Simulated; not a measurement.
# InSe (InSe, deposited cell): relaxing the atoms and phonons, part 2 of 2

The task, for InSe (InSe, deposited cell): 2 runs in a chain (relaxing the atoms and phonons).

DFT r2SCAN, scalar-relativistic, plane waves, PAW.

## 3. Phonons: mesh 8×8×2

It takes the final geometry of step 2.

input.yaml reads:

```yaml
crystal:
  lattice:
    - [4.05, 0.0, 0.0]
    - [-2.025, 3.5074028853, 0.0]
    - [0.0, 0.0, 16.93]
  atoms:
    - { symbol: In, position: [0.3333333333, 0.6666666667, 0.1676473453] }
    - { symbol: In, position: [0.6666666667, 0.3333333333, 0.6676473453] }
    - { symbol: In, position: [0.3333333333, 0.6666666667, 0.3323526547] }
    - { symbol: In, position: [0.6666666667, 0.3333333333, 0.8323526547] }
    - { symbol: Se, position: [0.3333333333, 0.6666666667, 0.5939359814] }
    - { symbol: Se, position: [0.6666666667, 0.3333333333, 0.0939359814] }
    - { symbol: Se, position: [0.3333333333, 0.6666666667, 0.9060640186] }
    - { symbol: Se, position: [0.6666666667, 0.3333333333, 0.4060640186] }
scf:
  occupations: { method: fixed }
output: {}
hamiltonian:
  xc: r2scan
basis:
  ecutwfc: 440
kpoints:
  mp_grid: { grid: [8, 8, 2] }
phonons:
  method: dfpt
  dielectric: false
  eigenvectors: true
```

Run with:

```
dft run input.yaml --threads 8 --pin off --max-ram 28672MiB --backend cpu --events-out ev --progress --plain --runs-dir out
```

Standard output:

```text
Warning: basis.ecutwfc = 440 eV is below the records' recommended 500 eV, and the density's cutoff is lower with it unless basis.ecutrho_ratio is high enough to keep the records' density cutoff: compare with a run at a higher cutoff
Warning: RAYON_NUM_THREADS=8 ignored (pool sized by the plan → 8); use --threads N
Engine: dft, x86_64-unknown-linux-gnu
Pseudopotentials: kind: paw
Pseudopotential: In, paw, valence charge 13, recommended cutoff 500 eV (meta_gga), In.paw
Pseudopotential: Se, paw, valence charge 16, recommended cutoff 500 eV (meta_gga), Se.paw
Functional definition: r2SCAN
  parameter k0 = 0.174
  parameter k1 = 0.065
  parameter a1 = 4.9479
  exchange = r2scan_x(k0 = k0, k1 = k1, a1 = a1)
  correlation = r2scan_c
Crystal: 8 atoms, lattice volume = 240.490 Å³
Basis set: ecut = 440 eV, 4929 PW (Γ), exchange–correlation on 150×150×600 points (125 copies of the dense FFT grid, shifted against one another)
Bands: 70, of which v1, the nominal top of the filled ones, is band 58 counted from 1 (57 counted from 0)
Symmetry: 24 space group operations
k-points: 42 of 128 (irreducible under 2 space group operations, time reversal used)
Non-local potential: In, projectors of the file, l = 0: 2, l = 1: 2, l = 2: 2, l = 3: 2
Non-local potential: Se, projectors of the file, l = 0: 2, l = 1: 2, l = 2: 3, l = 3: 1
PAW form: soft (Blöchl's): semilocal exchange-correlation on the pseudo side does not see the compensation charge
PAW frozen core: In, regenerated for the run's functional (the file was generated under x = pbe(κ = 0.804, μ = 0.2195149727645171), c = pbe(β = 0.06672455060314922))
PAW frozen core: Se, regenerated for the run's functional (the file was generated under x = pbe(κ = 0.804, μ = 0.2195149727645171), c = pbe(β = 0.06672455060314922))
PAW one-centre angular grid: In, 590 points (default); XC on 289 of its mesh's 2783 points in the sphere
PAW one-centre angular grid: Se, 590 points (default); XC on 160 Gauss nodes
Initial density: superposition of atomic densities (neutral atoms: chi_scale 0, normalization atom), corrected by the library's trained network
Initial wavefunctions: pseudopotential atomic-orbital guess
Functional: x = r2scan, c = r2scan; τ floored in thin density (d = 2e-4 eV/Å³)
SCF iter   1: F=—  HF=-44365.189879 eV  |F-HF|=—  |Δ(HF+E_count)|=         —  Δρ=5.82e-3  dr2=6.46e-2  dr2_τ=2.94e-2  ethr=1.77e-3  ⟨swp⟩=5.0  Hψ=9876  notcnv=0  defer=405
preconditioner: auto → Resta (q_TF=auto, 2.416 Å⁻¹)  ε∞=3.0  [insulator: Δε(μ)=0.737 eV  Ē_g=14.723 eV  n_scr=66 (ndim 8)  ℏωp=20.9 eV  f_vac=0.105  ε∞_Penn≈3.0]
SCF iter   2: F=—  HF=-44365.214111 eV  |F-HF|=—  |Δ(HF+E_count)|=   2.42e-2  Δρ=2.49e-3  dr2=1.08e-2  dr2_τ=4.13e-4  ethr=5.57e-5  ⟨swp⟩=2.8  Hψ=5113  notcnv=0  defer=420
SCF iter   3: F=—  HF=-44365.214432 eV  |F-HF|=—  |Δ(HF+E_count)|=   3.20e-4  Δρ=6.46e-4  dr2=9.97e-4  dr2_τ=3.00e-5  ethr=9.29e-6  ⟨swp⟩=2.7  Hψ=4287  notcnv=0  defer=420
SCF iter   4: F=—  HF=-44365.214594 eV  |F-HF|=—  |Δ(HF+E_count)|=   1.63e-4  Δρ=1.69e-4  dr2=9.34e-5  dr2_τ=3.85e-6  ethr=8.60e-7  ⟨swp⟩=2.7  Hψ=4664  notcnv=0  defer=420
SCF iter   5: F=—  HF=-44365.214609 eV  |F-HF|=—  |Δ(HF+E_count)|=   1.44e-5  Δρ=5.15e-5  dr2=1.04e-5  dr2_τ=1.88e-7  ethr=8.05e-8  ⟨swp⟩=3.0  Hψ=5060  notcnv=0  defer=318
SCF iter   6: F=—  HF=-44365.214610 eV  |F-HF|=—  |Δ(HF+E_count)|=   1.40e-6  Δρ=1.51e-5  dr2=1.15e-6  dr2_τ=1.61e-8  ethr=8.97e-9  ⟨swp⟩=2.6  Hψ=4073  notcnv=0  defer=316
SCF iter   7: F=—  HF=-44365.214643 eV  |F-HF|=—  |Δ(HF+E_count)|=   3.27e-5  Δρ=4.79e-6  dr2=7.83e-8  dr2_τ=4.49e-9  ethr=9.93e-10  ⟨swp⟩=3.0  Hψ=4418  notcnv=0  defer=316
SCF iter   8: F=—  HF=-44365.214643 eV  |F-HF|=—  |Δ(HF+E_count)|=   6.11e-8  Δρ=1.60e-6  dr2=6.80e-9  dr2_τ=1.22e-9  ethr=6.75e-11  ⟨swp⟩=2.0  Hψ=4220  notcnv=0  defer=316
SCF iter   9: F=—  HF=-44365.214643 eV  |F-HF|=—  |Δ(HF+E_count)|=   2.33e-9  Δρ=3.31e-7  dr2=2.80e-10  dr2_τ=1.47e-11  ethr=5.86e-12  ⟨swp⟩=2.2  Hψ=4692  notcnv=0  defer=316
SCF iter  10: F=-44365.214643 eV  HF=-44365.214643 eV  |F-HF|=1.46e-11  |Δ(HF+E_count)|=  4.51e-10  Δρ=8.27e-8  dr2=1.52e-11  dr2_τ=6.77e-13  ethr=1.00e-12  ⟨swp⟩=13.1  Hψ=17902  notcnv=0
SCF 1 converged in 10 iterations: F = -44365.214643 eV  dr2 = 1.52e-11
DFPT response loops at Γ: preconditioner auto → Resta (q_TF=auto, 2.416 Å⁻¹)  ε∞=8.9 (no band partly filled); β = 1.00, the filter's whole step (`scf.mixing.beta` (0.50) is not read by the response loops at its default; to damp them type it under 1.00, their step now; it binds the ground state too); Broyden in place of MSR1
SCF converged after 10 iterations
Free energy (F): -44365.214643 eV
Harris-Foulkes:  -44365.214643 eV  (|F-HF|=1.46e-11)
Internal energy: -44365.214643 eV  (E = F + TS)
E sigma→0 (E₀):  -44365.214643 eV
Fermi energy:    6.716057 eV
--- Per-component energies (eV) ---
  E_band       = -1947.731892
  E_kinetic    = 1444.516943
  E_local      = -16068.309848  (includes V_loc(G=0)·N_el)
  E_nonlocal   = -909.356688
  E_hartree    = 7404.233134
  E_xc         = -1195.252016
  E_vxc        = -847.403790  (∫ρ·V_xc dr)
  E_paw        = -24439.444264  (= ΣΔE_a)
  E_vpaw       = -426.003164  (= ΣTr[D̂ρ^β])
  E_aug_tail   = -0.002092  (compensation charges beyond the density's cutoff)
  E_vtau       = 50.360264  (kinetic-family band-sum trace: ∫τ·v_τ [+ j·A + Jᵃ·Aᵃ] dr)
  E_ewald      = -10598.402914
  E_core_change = -3.196898  (= ΣΔE_core)
  E_smearing   = -0.000000  (= −TS)
  E_closure    = -0.000000  (closes the sum)
  Σ components = -44365.214643   (vs F -44365.214643, Δ=0.00e0)
--- Band table (eV; the first three rows and the last of 42) ---
  k-point 0: bands = ["-41.5163", "-41.5163", "-41.5163", "-41.5163", "-41.5163", "-41.5163", "-41.5163", "-41.5163", "-41.4826", "-41.4826", "-41.4826", "-41.4826", "-41.4824", "-41.4824", "-41.4824", "-41.4824", "-41.4694", "-41.4694", "-41.4693", "-41.4693", "-8.6401", "-8.6397", "-8.4417", "-8.4417", "-8.4413", "-8.4413", "-8.3526", "-8.3526", "-8.3525", "-8.3525", "-8.3389", "-8.3389", "-8.3389", "-8.3389", "-8.1480", "-8.1480", "-8.1478", "-8.1478", "-8.1440", "-8.1381", "-7.2194", "-7.0615", "-7.0001", "-6.8331", "0.3553", "0.6671", "2.5294", "3.3778", "5.2087", "5.2087", "5.2881", "5.2881", "5.3158", "5.3654", "5.3654", "5.4486", "5.4486", "6.7161", "7.4721", "8.5810", "9.1471", "9.2149", "11.1818", "11.1818", "11.3021", "11.3021", "12.4916", "12.5097", "12.5097", "12.7441"]
  k-point 1: bands = ["-41.5163", "-41.5163", "-41.5163", "-41.5163", "-41.5163", "-41.5163", "-41.5163", "-41.5163", "-41.4826", "-41.4826", "-41.4826", "-41.4826", "-41.4824", "-41.4824", "-41.4824", "-41.4824", "-41.4694", "-41.4694", "-41.4693", "-41.4693", "-8.6399", "-8.6399", "-8.4415", "-8.4415", "-8.4415", "-8.4415", "-8.3525", "-8.3525", "-8.3525", "-8.3525", "-8.3389", "-8.3389", "-8.3389", "-8.3389", "-8.1479", "-8.1479", "-8.1479", "-8.1479", "-8.1411", "-8.1411", "-7.1665", "-7.1665", "-6.8906", "-6.8906", "0.4946", "0.4946", "2.9225", "2.9225", "5.2386", "5.2386", "5.2386", "5.2386", "5.4168", "5.4168", "5.4168", "5.4168", "5.9247", "5.9247", "8.1603", "8.1603", "9.1758", "9.1758", "11.2376", "11.2376", "11.2376", "11.2376", "12.6300", "12.6300", "12.6300", "12.6300"]
  k-point 2: bands = ["-41.5163", "-41.5163", "-41.5163", "-41.5163", "-41.5162", "-41.5162", "-41.5162", "-41.5162", "-41.4826", "-41.4826", "-41.4826", "-41.4826", "-41.4825", "-41.4825", "-41.4824", "-41.4824", "-41.4693", "-41.4693", "-41.4693", "-41.4693", "-8.6417", "-8.6416", "-8.4948", "-8.4897", "-8.4391", "-8.4388", "-8.4228", "-8.4164", "-8.3430", "-8.3430", "-8.3418", "-8.3417", "-8.3315", "-8.3314", "-8.1843", "-8.1816", "-8.1494", "-8.1492", "-8.0806", "-8.0805", "-7.0520", "-6.9074", "-6.8450", "-6.6902", "0.4584", "0.7088", "2.5905", "3.0825", "4.3660", "4.4969", "4.5615", "4.9570", "5.0089", "5.1085", "5.1899", "5.2970", "5.6517", "6.5824", "8.3118", "8.9810", "9.7249", "9.8687", "10.5428", "10.7564", "11.3635", "11.4372", "11.8296", "12.2318", "12.6561", "12.8662"]
  k-point 41: bands = ["-41.5162", "-41.5162", "-41.5162", "-41.5162", "-41.5161", "-41.5161", "-41.5160", "-41.5160", "-41.4826", "-41.4826", "-41.4826", "-41.4826", "-41.4825", "-41.4825", "-41.4824", "-41.4824", "-41.4692", "-41.4692", "-41.4692", "-41.4692", "-8.7490", "-8.7490", "-8.6476", "-8.6476", "-8.5732", "-8.5732", "-8.4504", "-8.4504", "-8.3483", "-8.3483", "-8.2954", "-8.2954", "-8.2929", "-8.2929", "-8.1980", "-8.1980", "-8.1666", "-8.1666", "-7.9835", "-7.9835", "-5.9740", "-5.9740", "-5.8453", "-5.8453", "0.4184", "0.4184", "1.3329", "1.3329", "3.1312", "3.1312", "3.4893", "3.4893", "3.5390", "3.5390", "4.6002", "4.6002", "5.2590", "5.2590", "9.1042", "9.1042", "9.4244", "9.4244", "10.4267", "10.4267", "11.6975", "11.6975", "12.1877", "12.1877", "13.1722", "13.1722"]
--- Phonons (Γ-DFPT): 4 representative perturbations + reference, on 42 of 128 k-points (Σ response iterations 34) ---
  k mesh reduced under 2 symmetry operations, with k and −k counted as one. Each operation leaves every solved perturbation unchanged. A smaller set is not considered because the functional reads the kinetic-energy density
  ASR residual: 4.137e-4 → 0.000e0 eV/Å²; symmetrization residual: 1.202e-4 eV/Å²
  ASR residual per site (eV/Å²): 4.14e-4 4.14e-4 4.14e-4 4.14e-4 2.10e-4 2.10e-4 2.10e-4 2.10e-4
  Γ frequencies (cm⁻¹): 0.00 0.00 0.00 16.62 16.62 32.27 37.80 37.80 40.56 40.56 106.75 113.15 170.90 170.90 171.25 171.25 174.90 174.90 175.23 175.23 187.73 198.03 225.45 225.50
  non-analytic LO–TO correction: not included (Born effective charges unavailable; polar crystals: no LO–TO splitting at Γ)
```

Wall time 85 s (8 threads of AMD EPYC 9R45 (Zen 5), shared host); peak memory 5.5 GiB.

Optical levels at the zone centre, without the three acoustic modes (i: imaginary):

```csv
cm⁻¹,meV,modes
17,2.1,2
32,4.0,1
38,4.7,2
41,5.0,2
107,13.2,1
113,14.0,1
171,21.2,2
171,21.2,2
175,21.7,2
175,21.7,2
188,23.3,1
198,24.6,1
225,28.0,1
226,28.0,1
```

Displacements in the lowest optical mode (17 cm⁻¹), eigenvector over the root of the mass, scaled so that the longest move is 1. It is one member of a degenerate level, so its direction within the level is arbitrary.

```csv
atom,x,y,z
In1,0.01,1.00,0.00
In2,-0.01,-1.00,0.00
In3,0.01,1.00,0.00
In4,-0.01,-1.00,0.00
Se5,-0.01,-0.98,0.00
Se6,0.01,0.98,0.00
Se7,-0.01,-0.98,0.00
Se8,0.01,0.98,0.00
```

Displacements in the highest mode (226 cm⁻¹), eigenvector over the root of the mass, scaled so that the longest move is 1.

```csv
atom,x,y,z
In1,0.00,0.00,-1.00
In2,0.00,0.00,1.00
In3,0.00,0.00,1.00
In4,0.00,0.00,-1.00
Se5,0.00,0.00,-0.77
Se6,0.00,0.00,0.77
Se7,0.00,0.00,0.77
Se8,0.00,0.00,-0.77
```

## 4. Results

What follows sums up all 2 parts.

```
step  volume (Å³/atom)  pressure (GPa)  energy (eV)  gap on the mesh (eV)  time
   2             30.06             0.3   -44365.216                  0.76  16 s
```

```
                                 quantity           value
optical modes at Γ (without the LO field)  17 to 226 cm⁻¹
```

No zone-centre mode is imaginary. That tests stability at Γ alone. These are transverse frequencies: in a polar insulator the field of longitudinal modes, left out here, lifts some of them. In some runs cutoff or mesh lie under the advised values, so their numbers carry a basis error.

These are semilocal Kohn-Sham gaps, which aren't the measured quantity. Such gaps usually fall short of the measured ones. Spin-orbit coupling is left out, though the cell holds In; it can move the gap. The cell is layered and no dispersion term is used, so the spacing and stiffness across the layers are uncertain.
